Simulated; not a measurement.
# AlNi2: a closer look at a trial structure, part 2 of 3

The task, for AlNi2: compute bands, density of states and charges, tighten the relaxation, test it by its phonons and see how the gap depends on the functional.

DFT PBE, scalar-relativistic, plane waves, PAW. Earlier steps stand in the parts before.

## (3) Relaxing to 0.001 eV/Å, on the response runs' mesh and smearing

Contents of input.yaml:

```yaml
crystal:
  lattice:
    - [3.8414455962, -1.8544975049, -0.0088175987]
    - [3.8414455962, 1.8544975049, -0.0088175987]
    - [-1.1109545463, 0.0, 4.8982779723]
  atoms:
    - { symbol: Al, position: [0.3445853459, 0.3445853459, 0.1915315471] }
    - { symbol: Al, position: [0.6554146541, 0.6554146541, 0.8084684529] }
    - { symbol: Ni, position: [0.3277726855, 0.3277726855, 0.6788188782] }
    - { symbol: Ni, position: [0.6722273145, 0.6722273145, 0.3211811218] }
    - { symbol: Ni, position: [0.0, 0.0, 0.5] }
    - { symbol: Ni, position: [0.0, 0.0, 0.0] }
basis:
  ecutwfc: 420
kpoints:
  mp_grid: { grid: [12, 12, 8] }
hamiltonian:
  xc: pbe
scf:
  occupations: { method: fermi_dirac, width: 0.15 }
output:
  forces: true
  stress: true
  eigenvalues: true
relax:
  adjacent_minimum: "off"
  f_tol: 0.001
  max_steps: 60
  cell: { stress_tol: 0.01 }
```

Launch:

```sh
$ dft run input.yaml --threads 1 --pin off --max-ram 2560MiB --backend cpu --events-out ev --progress --plain --runs-dir out
```

Standard output:

```text
Warning: RAYON_NUM_THREADS=1 ignored (pool sized by the plan → 1); use --threads N
band count auto-derived: 48 (N_el = 78.0; filled up to band 39; 47 by the electrons, moments and atoms)
Engine: dft, x86_64-unknown-linux-gnu
Pseudopotentials: kind: paw
Pseudopotential: Al, paw, valence charge 3, recommended cutoff 420 eV (normal), Al.paw
Pseudopotential: Ni, paw, valence charge 18, recommended cutoff 420 eV (normal), Ni.paw
Functional definition: PBE
  parameter kappa = 0.804
  parameter beta = 0.06672455060314922
  exchange = pbe_x(kappa = kappa, mu = beta*pi^2/3)
  correlation = pbe_c(beta = beta)
Crystal: 6 atoms, lattice volume = 69.754 Å³
Basis set: ecut = 420 eV, 1343 PW (Γ), exchange–correlation on 60×60×72 points (8 copies of the dense FFT grid, shifted against one another)
Bands: 48, of which v1, the nominal top of the filled ones, is band 39 counted from 1 (38 counted from 0)
Symmetry: 4 space group operations
Space group: C2/m (ITA 12), of the structure as read, at distance tolerance 4.1e-5 Å
k-points: 320 of 1152
Non-local potential: Al, projectors of the file, l = 0: 2, l = 1: 2, l = 2: 1
Non-local potential: Ni, projectors of the file, l = 0: 3, l = 1: 2, l = 2: 3, l = 3: 1
PAW form: soft (Blöchl's): semilocal exchange-correlation on the pseudo side does not see the compensation charge
PAW one-centre angular grid: Al, 110 points (default); XC on 64 Gauss nodes
PAW one-centre angular grid: Ni, 590 points (default); XC on 64 Gauss nodes
Initial density: superposition of atomic densities (neutral atoms: chi_scale 0, normalization atom), corrected by the library's trained network
Initial wavefunctions: pseudopotential atomic-orbital guess
Functional: x = pbe(κ = 0.804, μ = 0.2195149727645171), c = pbe(β = 0.06672455060314922)
SCF iter   1: F=—  HF=-24437.076365 eV  |F-HF|=—  |Δ(HF+E_count)|=         —  Δρ=8.70e-3  dr2=4.09e-2  ethr=1.77e-3  ⟨swp⟩=5.8  Hψ=57377  notcnv=0  defer=56
preconditioner: auto → Kerker (q_TF=auto, 2.780 Å⁻¹)  [metal: Δε(μ)=0.003 eV  Ē_g=7.160 eV  σ=0.150 eV  W_gap=0.01  n_scr=24 (ndim 8)  ℏωp=30.2 eV  f_vac=0.000  D(μ)=3.38/eV (n_scr^D=24)]
SCF iter   2: F=—  HF=-24437.073092 eV  |F-HF|=—  |Δ(HF+E_count)|=   3.27e-3  Δρ=3.27e-3  dr2=6.96e-3  ethr=5.25e-5  ⟨swp⟩=2.0  Hψ=18963  notcnv=0  defer=64
SCF iter   3: F=—  HF=-24437.072489 eV  |F-HF|=—  |Δ(HF+E_count)|=   6.02e-4  Δρ=5.81e-4  dr2=3.24e-4  ethr=8.93e-6  ⟨swp⟩=1.2  Hψ=15144  notcnv=0  defer=64
SCF iter   4: F=—  HF=-24437.072472 eV  |F-HF|=—  |Δ(HF+E_count)|=   1.72e-5  Δρ=2.01e-4  dr2=2.49e-5  ethr=4.15e-7  ⟨swp⟩=2.5  Hψ=23872  notcnv=0  defer=64
SCF iter   5: F=—  HF=-24437.072507 eV  |F-HF|=—  |Δ(HF+E_count)|=   3.50e-5  Δρ=1.19e-4  dr2=5.59e-6  ethr=3.19e-8  ⟨swp⟩=2.1  Hψ=21531  notcnv=0  defer=64
SCF iter   6: F=—  HF=-24437.072506 eV  |F-HF|=—  |Δ(HF+E_count)|=   1.40e-6  Δρ=3.80e-5  dr2=9.89e-7  ethr=7.17e-9  ⟨swp⟩=2.0  Hψ=23032  notcnv=0  defer=64
SCF iter   7: F=-24437.072506 eV  HF=-24437.072506 eV  |F-HF|=5.64e-8  |Δ(HF+E_count)|=   1.12e-7  Δρ=9.76e-6  dr2=6.53e-8  ethr=1.28e-10  ⟨swp⟩=6.8  Hψ=66165  notcnv=0
SCF 1 converged in 7 iterations: F = -24437.072506 eV  dr2 = 6.53e-8
relax step   1: F+E_penalty+E_count = -24437.07250559 eV  Δ(F+E_penalty+E_count) = +0.000e0 eV  max|allowed force component| = 2.615e-2 eV/Å  Δτ_max = 0.0000 Å  P = +0.399 GPa  Ω = 69.754 Å³  (7 SCF iters, dr2 threshold 1.00e-7 eV, accepted)
Crystal: 6 atoms, lattice volume = 69.838 Å³
Basis set: ecut = 420 eV, 1347 PW (Γ), exchange–correlation on 60×60×72 points (8 copies of the dense FFT grid, shifted against one another)
Initial density: handed on by an earlier stage of this run
Initial wavefunctions: those handed on with the density
iter 1 solved again at ethr=2.86e-8 eV; its pass at ethr=3.10e-3 eV (dr2=2.23e-5 eV) is discarded
SCF iter   1: F=—  HF=-24437.072743 eV  |F-HF|=—  |Δ(HF+E_count)|=         —  Δρ=2.16e-4  dr2=2.09e-5  ethr=2.86e-8  ⟨swp⟩=2.0  Hψ=62717  notcnv=0
preconditioner: auto → Kerker (q_TF=auto, 2.779 Å⁻¹)  [metal: Δε(μ)=0.002 eV  Ē_g=7.164 eV  σ=0.150 eV  W_gap=0.00  n_scr=24 (ndim 8)  ℏωp=30.1 eV  f_vac=0.000  D(μ)=3.41/eV (n_scr^D=24)]
SCF iter   2: F=—  HF=-24437.072776 eV  |F-HF|=—  |Δ(HF+E_count)|=   3.33e-5  Δρ=8.77e-5  dr2=4.61e-6  ethr=2.68e-8  ⟨swp⟩=1.0  Hψ=15360  notcnv=0
SCF iter   3: F=—  HF=-24437.072775 eV  |F-HF|=—  |Δ(HF+E_count)|=   1.15e-6  Δρ=2.87e-5  dr2=7.15e-7  ethr=5.91e-9  ⟨swp⟩=1.1  Hψ=16270  notcnv=0
iter 4 did not close the SCF: its close was put off for the readings that it lacked (scf_convergence_deferred on its scf_iter line)
SCF iter   4: F=-24437.072775 eV  HF=-24437.072775 eV  |F-HF|=1.25e-7  |Δ(HF+E_count)|=   1.85e-7  Δρ=1.46e-5  dr2=1.42e-7  ethr=9.17e-10  ⟨swp⟩=2.0  Hψ=21453  notcnv=0
iter 5 did not close the SCF: its close was put off for the readings that it lacked (scf_convergence_deferred on its scf_iter line)
SCF iter   5: F=-24437.072775 eV  HF=-24437.072775 eV  |F-HF|=8.39e-9  |Δ(HF+E_count)|=   2.82e-8  Δρ=3.70e-6  dr2=7.81e-9  ethr=1.82e-10  ⟨swp⟩=1.8  Hψ=21175  notcnv=0
SCF iter   6: F=-24437.072775 eV  HF=-24437.072775 eV  |F-HF|=9.46e-10  |Δ(HF+E_count)|=  7.71e-10  Δρ=1.24e-6  dr2=9.63e-10  ethr=1.00e-11  ⟨swp⟩=1.2  Hψ=45250  notcnv=0
SCF 2 converged in 6 iterations: F = -24437.072775 eV  dr2 = 9.63e-10
relax step   2: F+E_penalty+E_count = -24437.07277460 eV  Δ(F+E_penalty+E_count) = -2.690e-4 eV  max|allowed force component| = 1.661e-2 eV/Å  Δτ_max = 0.0013 Å  P = +0.184 GPa  Ω = 69.838 Å³  energy of the carried Pulay correction = -3.016e-5 eV  (6 SCF iters, dr2 threshold 6.00e-7 eV, accepted)
Crystal: 6 atoms, lattice volume = 69.914 Å³
Basis set: ecut = 420 eV, 1355 PW (Γ), exchange–correlation on 60×60×72 points (8 copies of the dense FFT grid, shifted against one another)
iter 1 solved again at ethr=4.97e-8 eV; its pass at ethr=3.10e-3 eV (dr2=3.87e-5 eV) is discarded
SCF iter   1: F=—  HF=-24437.072858 eV  |F-HF|=—  |Δ(HF+E_count)|=         —  Δρ=2.91e-4  dr2=3.77e-5  ethr=4.97e-8  ⟨swp⟩=2.0  Hψ=62831  notcnv=0
preconditioner: auto → Kerker (q_TF=auto, 2.779 Å⁻¹)  [metal: Δε(μ)=0.001 eV  Ē_g=7.158 eV  σ=0.150 eV  W_gap=0.00  n_scr=24 (ndim 8)  ℏωp=30.1 eV  f_vac=0.000  D(μ)=3.42/eV (n_scr^D=24)]
SCF iter   2: F=—  HF=-24437.072890 eV  |F-HF|=—  |Δ(HF+E_count)|=   3.13e-5  Δρ=1.31e-4  dr2=9.43e-6  ethr=4.83e-8  ⟨swp⟩=1.0  Hψ=15360  notcnv=0
SCF iter   3: F=—  HF=-24437.072888 eV  |F-HF|=—  |Δ(HF+E_count)|=   1.74e-6  Δρ=3.74e-5  dr2=1.10e-6  ethr=1.21e-8  ⟨swp⟩=2.0  Hψ=22838  notcnv=0
iter 4 did not close the SCF: its close was put off for the readings that it lacked (scf_convergence_deferred on its scf_iter line)
SCF iter   4: F=-24437.072888 eV  HF=-24437.072888 eV  |F-HF|=1.36e-7  |Δ(HF+E_count)|=   2.26e-7  Δρ=1.64e-5  dr2=1.64e-7  ethr=1.42e-9  ⟨swp⟩=2.6  Hψ=25207  notcnv=0
iter 5 did not close the SCF: its close was put off for the readings that it lacked (scf_convergence_deferred on its scf_iter line)
SCF iter   5: F=-24437.072888 eV  HF=-24437.072888 eV  |F-HF|=1.84e-8  |Δ(HF+E_count)|=   3.03e-8  Δρ=5.67e-6  dr2=1.71e-8  ethr=2.10e-10  ⟨swp⟩=1.9  Hψ=23135  notcnv=0
SCF iter   6: F=-24437.072888 eV  HF=-24437.072888 eV  |F-HF|=1.46e-9  |Δ(HF+E_count)|=   1.60e-9  Δρ=1.50e-6  dr2=1.46e-9  ethr=2.20e-11  ⟨swp⟩=2.0  Hψ=45345  notcnv=0
SCF 3 converged in 6 iterations: F = -24437.072888 eV  dr2 = 1.46e-9
relax step   3: F+E_penalty+E_count = -24437.07288763 eV  Δ(F+E_penalty+E_count) = -1.130e-4 eV  max|allowed force component| = 4.075e-3 eV/Å  Δτ_max = 0.0023 Å  P = -0.019 GPa  Ω = 69.914 Å³  energy of the carried Pulay correction = -5.774e-5 eV  (6 SCF iters, dr2 threshold 1.75e-7 eV, accepted)
Crystal: 6 atoms, lattice volume = 69.900 Å³
iter 1 solved again at ethr=8.59e-9 eV; its pass at ethr=3.10e-3 eV (dr2=6.70e-6 eV) is discarded
SCF iter   1: F=—  HF=-24437.072862 eV  |F-HF|=—  |Δ(HF+E_count)|=         —  Δρ=1.19e-4  dr2=6.20e-6  ethr=8.59e-9  ⟨swp⟩=2.0  Hψ=62737  notcnv=0
preconditioner: auto → Kerker (q_TF=auto, 2.779 Å⁻¹)  [metal: Δε(μ)=0.002 eV  Ē_g=7.159 eV  σ=0.150 eV  W_gap=0.00  n_scr=24 (ndim 8)  ℏωp=30.1 eV  f_vac=0.000  D(μ)=3.42/eV (n_scr^D=24)]
SCF iter   2: F=—  HF=-24437.072896 eV  |F-HF|=—  |Δ(HF+E_count)|=   3.43e-5  Δρ=5.26e-5  dr2=1.54e-6  ethr=7.95e-9  ⟨swp⟩=1.0  Hψ=15360  notcnv=0
SCF iter   3: F=—  HF=-24437.072896 eV  |F-HF|=—  |Δ(HF+E_count)|=   3.01e-7  Δρ=1.20e-5  dr2=1.38e-7  ethr=1.98e-9  ⟨swp⟩=2.6  Hψ=24722  notcnv=0
SCF iter   4: F=—  HF=-24437.072896 eV  |F-HF|=—  |Δ(HF+E_count)|=   2.82e-8  Δρ=6.73e-6  dr2=3.07e-8  ethr=1.77e-10  ⟨swp⟩=2.0  Hψ=21287  notcnv=0
SCF iter   5: F=—  HF=-24437.072896 eV  |F-HF|=—  |Δ(HF+E_count)|=   3.62e-9  Δρ=2.23e-6  dr2=3.03e-9  ethr=3.93e-11  ⟨swp⟩=1.0  Hψ=15362  notcnv=0
SCF iter   6: F=-24437.072896 eV  HF=-24437.072896 eV  |F-HF|=2.40e-10  |Δ(HF+E_count)|=  2.95e-10  Δρ=6.29e-7  dr2=2.20e-10  ethr=2.34e-12  ⟨swp⟩=4.0  Hψ=54904  notcnv=0
SCF 4 converged in 6 iterations: F = -24437.072896 eV  dr2 = 2.20e-10
relax step   4: F+E_penalty+E_count = -24437.07289557 eV  Δ(F+E_penalty+E_count) = -7.940e-6 eV  max|allowed force component| = 1.407e-3 eV/Å  Δτ_max = 0.0009 Å  P = +0.014 GPa  Ω = 69.900 Å³  energy of the carried Pulay correction = -5.250e-5 eV  (6 SCF iters, dr2 threshold 1.82e-9 eV, accepted)
Crystal: 6 atoms, lattice volume = 69.906 Å³
iter 1 solved again at ethr=8.95e-10 eV; its pass at ethr=3.10e-3 eV (dr2=6.98e-7 eV) is discarded
SCF iter   1: F=—  HF=-24437.072860 eV  |F-HF|=—  |Δ(HF+E_count)|=         —  Δρ=3.86e-5  dr2=6.57e-7  ethr=8.95e-10  ⟨swp⟩=2.0  Hψ=62771  notcnv=0
SCF iter   2: F=—  HF=-24437.072895 eV  |F-HF|=—  |Δ(HF+E_count)|=   3.50e-5  Δρ=1.55e-5  dr2=1.29e-7  ethr=8.42e-10  ⟨swp⟩=2.0  Hψ=18174  notcnv=0
SCF iter   3: F=—  HF=-24437.072895 eV  |F-HF|=—  |Δ(HF+E_count)|=   2.20e-8  Δρ=4.98e-6  dr2=1.79e-8  ethr=1.66e-10  ⟨swp⟩=2.0  Hψ=23306  notcnv=0
SCF iter   4: F=—  HF=-24437.072895 eV  |F-HF|=—  |Δ(HF+E_count)|=   3.30e-9  Δρ=1.76e-6  dr2=1.78e-9  ethr=2.30e-11  ⟨swp⟩=2.1  Hψ=20803  notcnv=0
iter 5 did not close the SCF: its close was put off for the readings that it lacked (scf_convergence_deferred on its scf_iter line)
SCF iter   5: F=-24437.072895 eV  HF=-24437.072895 eV  |F-HF|=4.15e-10  |Δ(HF+E_count)|=  3.38e-10  Δρ=8.33e-7  dr2=4.03e-10  ethr=2.28e-12  ⟨swp⟩=2.5  Hψ=26288  notcnv=0
SCF iter   6: F=-24437.072895 eV  HF=-24437.072895 eV  |F-HF|=1.09e-11  |Δ(HF+E_count)|=  3.27e-11  Δρ=1.64e-7  dr2=1.62e-11  ethr=1.00e-12  ⟨swp⟩=2.6  Hψ=46796  notcnv=0
SCF 5 converged in 6 iterations: F = -24437.072895 eV  dr2 = 1.62e-11
relax step   5: F+E_penalty+E_count = -24437.07289452 eV  Δ(F+E_penalty+E_count) = +1.050e-6 eV  max|allowed force component| = 1.062e-4 eV/Å  Δτ_max = 0.0002 Å  P = +0.000 GPa  Ω = 69.906 Å³  energy of the carried Pulay correction = -5.468e-5 eV  (6 SCF iters, dr2 threshold 1.48e-9 eV, accepted)
Initial wavefunctions: pseudopotential atomic-orbital guess (no wavefunctions were taken with the density)
iter 1 solved again at ethr=1.82e-7 eV; its pass at ethr=3.10e-3 eV (dr2=1.42e-4 eV) is discarded
SCF iter   1: F=—  HF=-24437.072888 eV  |F-HF|=—  |Δ(HF+E_count)|=         —  Δρ=1.37e-4  dr2=2.72e-7  ethr=1.82e-7  ⟨swp⟩=3.0  Hψ=94233  notcnv=0
preconditioner: auto → Kerker (q_TF=auto, 2.779 Å⁻¹)  [metal: Δε(μ)=0.002 eV  Ē_g=7.158 eV  σ=0.150 eV  W_gap=0.00  n_scr=24 (ndim 8)  ℏωp=30.1 eV  f_vac=0.000  D(μ)=3.42/eV (n_scr^D=24)]
SCF iter   2: F=—  HF=-24437.072940 eV  |F-HF|=—  |Δ(HF+E_count)|=   5.24e-5  Δρ=6.98e-5  dr2=7.05e-8  ethr=3.49e-10  ⟨swp⟩=2.0  Hψ=27061  notcnv=0
SCF iter   3: F=—  HF=-24437.072947 eV  |F-HF|=—  |Δ(HF+E_count)|=   7.00e-6  Δρ=8.90e-7  dr2=1.86e-10  ethr=9.04e-11  ⟨swp⟩=1.0  Hψ=15360  notcnv=0
SCF iter   4: F=—  HF=-24437.072947 eV  |F-HF|=—  |Δ(HF+E_count)|=  5.13e-10  Δρ=2.26e-7  dr2=1.19e-11  ethr=1.00e-12  ⟨swp⟩=1.4  Hψ=16205  notcnv=0
SCF iter   5: F=—  HF=-24437.072947 eV  |F-HF|=—  |Δ(HF+E_count)|=  1.82e-11  Δρ=9.13e-8  dr2=3.92e-12  ethr=1.00e-12  ⟨swp⟩=1.0  Hψ=15360  notcnv=0
iter 6 did not close the SCF: its close was put off for the readings that it lacked (scf_convergence_deferred on its scf_iter line)
SCF iter   6: F=-24437.072947 eV  HF=-24437.072947 eV  |F-HF|=7.28e-12  |Δ(HF+E_count)|=    0.00e0  Δρ=2.14e-8  dr2=2.52e-13  ethr=1.00e-12  ⟨swp⟩=1.0  Hψ=15360  notcnv=0
iter 7 did not close the SCF: its close was put off for the readings that it lacked (scf_convergence_deferred on its scf_iter line)
SCF iter   7: F=-24437.072947 eV  HF=-24437.072947 eV  |F-HF|=1.46e-11  |Δ(HF+E_count)|=  3.64e-12  Δρ=1.76e-8  dr2=2.10e-13  ethr=1.00e-12  ⟨swp⟩=1.0  Hψ=15360  notcnv=0
iter 8 did not close the SCF: its close was put off for the readings that it lacked (scf_convergence_deferred on its scf_iter line)
SCF iter   8: F=-24437.072947 eV  HF=-24437.072947 eV  |F-HF|=7.28e-12  |Δ(HF+E_count)|=  3.64e-12  Δρ=8.99e-9  dr2=4.72e-14  ethr=1.00e-12  ⟨swp⟩=1.0  Hψ=15360  notcnv=0
iter 9 did not close the SCF: its close was put off for the readings that it lacked (scf_convergence_deferred on its scf_iter line)
SCF iter   9: F=-24437.072947 eV  HF=-24437.072947 eV  |F-HF|=1.09e-11  |Δ(HF+E_count)|=  3.64e-12  Δρ=2.43e-9  dr2=3.86e-15  ethr=1.00e-12  ⟨swp⟩=1.0  Hψ=15360  notcnv=0
SCF iter  10: F=-24437.072947 eV  HF=-24437.072947 eV  |F-HF|=3.64e-12  |Δ(HF+E_count)|=  3.64e-12  Δρ=5.14e-10  dr2=1.72e-16  ethr=1.00e-12  ⟨swp⟩=2.5  Hψ=44751  notcnv=0
SCF 6 converged in 10 iterations: F = -24437.072947 eV  dr2 = 1.72e-16
relax step   6: F+E_penalty+E_count = -24437.07294705 eV  Δ(F+E_penalty+E_count) = -5.253e-5 eV  max|allowed force component| = 1.028e-4 eV/Å  Δτ_max = 0.0000 Å  P = +0.000 GPa  Ω = 69.906 Å³  stress off target by 1.90e-3 GPa  SCF on the basis re-selected at this cell (its energy is not comparable with the rows above)  (10 SCF iters)
basis re-selected at this cell: Δ(F+E_penalty+E_count) = -5.253e-5 eV, ΔP = +0.000 GPa vs the last step (what re-selecting the basis moved, of the pressure what is left beyond the Pulay correction that the steps carried, after the strain that the cell walked since its last selection, with what the two solves' SCF thresholds leave and, on support functions, any second-order correction that the steps lacked; it is no measure of the basis error at this ecutwfc). This SCF's stress stands 1.90e-3 GPa from its target on what of the cell is left free (relax.cell.stress_tol is 1.00e-2 GPa) and its largest allowed force component is 1.03e-4 eV/Å (relax.f_tol is 1.00e-3 eV/Å): within both
SCF converged after 10 iterations
Free energy (F): -24437.072947 eV
Harris-Foulkes:  -24437.072947 eV  (|F-HF|=3.64e-12)
Internal energy: -24436.802243 eV  (E = F + TS)
E sigma→0 (E₀):  -24436.937595 eV
Entropy (-TS):   -0.270704 eV (-45.117 meV/atom)
Fermi energy:    15.013332 eV
--- Per-component energies (eV) ---
  E_band       = -1297.208982
  E_kinetic    = 1187.207756
  E_local      = -16932.962623  (includes V_loc(G=0)·N_el)
  E_nonlocal   = 2567.676248
  E_hartree    = 7251.889802
  E_xc         = -422.070698
  E_vxc        = -499.799356  (∫ρ·V_xc dr)
  E_paw        = -7461.454386  (= ΣΔE_a)
  E_vpaw       = -2123.112602  (= ΣTr[D̂ρ^β])
  E_aug_tail   = 0.001992  (compensation charges beyond the density's cutoff)
  E_ewald      = -10627.090335
  E_smearing   = -0.270704  (= −TS)
  E_closure    = 0.000000  (closes the sum)
  Σ components = -24437.072947   (vs F -24437.072947, Δ=0.00e0)
--- Forces (eV/Å), atoms counted from 1 ---
  atom   1  Al    -0.00006856     0.00000000     0.00008243
  atom   2  Al     0.00006856     0.00000000    -0.00008243
  atom   3  Ni     0.00010276     0.00000000     0.00002413
  atom   4  Ni    -0.00010276     0.00000000    -0.00002413
  atom   5  Ni     0.00000000     0.00000000    -0.00000000
  atom   6  Ni    -0.00000000     0.00000000    -0.00000000
  max |Σ_I F_I| component: 1.36e-20 eV/Å
--- Stress (GPa, compression-positive) ---
       -0.000659      -0.000000       0.000267
       -0.000000      -0.000162      -0.000000
        0.000267      -0.000000       0.001873
  P = ⅓ Tr σ = 0.0004 GPa (0.004 kbar)
--- Band table (eV; the first three rows and the last of 320) ---
  k-point 0: bands = ["-88.1310", "-88.1042", "-88.1001", "-87.9053", "-48.5738", "-48.5607", "-48.5501", "-48.5404", "-48.5183", "-48.5142", "-48.4877", "-48.4728", "-48.4640", "-48.3366", "-48.3365", "-48.2286", "4.6135", "9.9599", "10.0438", "11.1805", "11.4949", "11.5143", "11.9506", "12.0191", "12.0783", "12.3905", "12.5676", "12.5898", "13.2045", "13.5838", "13.6378", "13.6563", "13.9293", "14.0137", "14.0233", "14.2236", "14.2392", "14.5320", "15.5694", "16.7795", "17.0253", "18.0190", "18.7540", "19.0713", "20.2897", "22.1967", "22.3897", "22.6507"]
  k-point 1: bands = ["-88.1309", "-88.1043", "-88.1000", "-87.9053", "-48.5731", "-48.5608", "-48.5501", "-48.5404", "-48.5212", "-48.5103", "-48.4870", "-48.4726", "-48.4646", "-48.3378", "-48.3366", "-48.2293", "4.7125", "9.0410", "10.7562", "11.1861", "11.4814", "11.5291", "11.9206", "12.0096", "12.1438", "12.4146", "12.5481", "12.6138", "13.2243", "13.4889", "13.5344", "13.7431", "13.9638", "14.0241", "14.0435", "14.2065", "14.2498", "14.5523", "15.7997", "16.8275", "16.9441", "18.2438", "18.7545", "19.2360", "20.2593", "22.0604", "22.2636", "22.5182"]
  k-point 2: bands = ["-88.1308", "-88.1046", "-88.0998", "-87.9054", "-48.5713", "-48.5612", "-48.5502", "-48.5405", "-48.5241", "-48.5049", "-48.4850", "-48.4719", "-48.4662", "-48.3413", "-48.3366", "-48.2307", "5.0055", "8.0313", "11.1555", "11.2691", "11.4373", "11.5649", "11.8663", "12.0616", "12.2691", "12.4568", "12.4922", "12.6730", "13.2568", "13.4129", "13.4453", "13.7804", "13.8470", "14.0221", "14.0732", "14.1186", "14.2634", "14.6046", "16.5239", "16.7015", "17.2048", "18.7261", "18.8460", "19.6126", "20.1809", "21.2300", "22.3198", "22.4945"]
  k-point 319: bands = ["-88.1308", "-88.1038", "-88.1001", "-87.9059", "-48.5701", "-48.5602", "-48.5420", "-48.5416", "-48.5265", "-48.5097", "-48.4952", "-48.4640", "-48.4593", "-48.3432", "-48.3342", "-48.2383", "7.3624", "8.2580", "9.2308", "9.4936", "11.5020", "11.8825", "11.9152", "12.1856", "12.2288", "12.4987", "12.6355", "12.7805", "12.9409", "13.4667", "13.4746", "13.5091", "13.5706", "13.7276", "13.7311", "14.1361", "14.1810", "14.2013", "14.5124", "14.7775", "17.5854", "17.6074", "19.3524", "20.3290", "20.4016", "21.9175", "24.3267", "25.6426"]
--- Relaxed structure (5 steps of the walk, 5 accepted, 1 SCFs on fresh bases) ---
  F+E_penalty+E_count = -24437.07294705 eV   max|allowed force component| = 1.028e-4 eV/Å   (the final SCF, on the basis selected at the relaxed cell)
  cell:  # Å, volume = 69.9056 Å³
    - [3.844826897110461, -1.8572903731145651, -0.008645933687345862]
    - [3.844826897110461, 1.8572903731145651, -0.008645933687345862]
    - [-1.1117160201949448, 2.40535050574583e-19, 4.897194698735863]
  atoms:
    - { symbol: Al, position: [0.34433658396536054, 0.34433658396536054, 0.1907419913598785] }
    - { symbol: Al, position: [0.6556634160346396, 0.6556634160346396, 0.8092580086401217] }
    - { symbol: Ni, position: [0.3277738748613568, 0.3277738748613568, 0.6780973644067214] }
    - { symbol: Ni, position: [0.6722261251386432, 0.6722261251386432, 0.3219026355932785] }
    - { symbol: Ni, position: [-1.3877787807814457e-17, -1.3877787807814457e-17, 0.5] }
    - { symbol: Ni, position: [-5.883022422910385e-22, -5.883022422910472e-22, -2.118055821341636e-24] }
```

Run time: 2.8 min. Hardware: 1 thread of Intel Xeon 6975P-C (Granite Rapids), shared host; peak memory 0.96 GiB.

Step by step:

```csv
step,E - E(step 1) (eV/cell),largest force component (eV/Å),pressure (GPa),volume (Å³)
1,0.0000,0.0262,0.40,69.75
2,-0.0003,0.0166,0.18,69.84
3,-0.0004,0.0041,-0.02,69.91
4,-0.0004,0.0014,0.01,69.90
5,-0.0004,0.0001,0.00,69.91
6,-0.0004,0.0001,0.00,69.91
```

Step 1 is the start. Step 6 repeats the geometry before it on a plane-wave basis chosen anew for that cell, so its energy need not be comparable with the rows above.

Lengths and angles in the start's conventional setting:

|  | before | after | change |
| --- | --- | --- | --- |
| a (Å) | 7.683 | 7.690 | +0.1 % |
| b (Å) | 3.709 | 3.715 | +0.2 % |
| c (Å) | 5.023 | 5.022 | 0.0 % |
| volume (Å³/atom) | 11.63 | 11.65 | +0.2 % |
| shortest distance (Å) | 2.450 | 2.455 | +0.2 % |
| space group (0.01 Å) | C2/m | C2/m | same |

Forces and stress were held to the start's 4 operations: a distortion of lower symmetry was not tested.

(Continued in part 3 of 3.)
